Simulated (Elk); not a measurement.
# Sb: spectra and momentum densities in Elk

Method: DFT LDA, all-electron APW+lo, scalar-relativistic unless said, in Elk 11.2.3 (patched build).

### Step 1. The structure to begin with

Symmetry: Im-3m, No. 229, cubic system. Conventional cell: a = 3.450 Å, b = 3.450 Å, c = 3.450 Å, α = 90.00°, β = 90.00°, γ = 90.00°. Sb (site symmetry m-3m) has 8 Sb at 2.99 Å as nearest neighbours.

Coordinates:

```xyz
1
Lattice="-1.7250 1.7250 1.7250 1.7250 -1.7250 1.7250 1.7250 1.7250 -1.7250" Properties=species:S:1:pos:R:3 pbc="T T T"
Sb    0.0000    0.0000    0.0000
```

Cartesian axes are those of the input's lattice vectors. The structure comes from a database and needn't be the usual phase.

### Step 2. Reference run, ground state, Elk

The input, elk.in:

```
tasks
  0

xctype
  3

rgkmax
  7.5

gmaxvr
  14.0

lmaxapw
  9

lmaxo
  7

lmaxi
  2

nrmtscf
  1.5

lradstp
  4

nempty
  5

epspot
  1e-06

epsengy
  0.0001

maxscl
  150

swidth
  0.001

sppath
  './'

avec
  -3.25977756498 3.25977756498 3.25977756498
  3.25977756498 -3.25977756498 3.25977756498
  3.25977756498 3.25977756498 -3.25977756498

atoms
  1
  'Sb.in'
  1
  0.000000000000 0.000000000000 0.000000000000   0.000 0.000 0.000

ngridk
  10 10 10
```

The species files are Elk's own, with muffin-tin radii of Sb 2.6 bohr.

Launch:

```sh
$ OMP_NUM_THREADS=1 elk
```

Q: Estimate wall time and peak memory on 1 thread of Intel Xeon Platinum 8488C (Sapphire Rapids), shared host.

About 4.2 s, with a peak of 0.05 GiB.
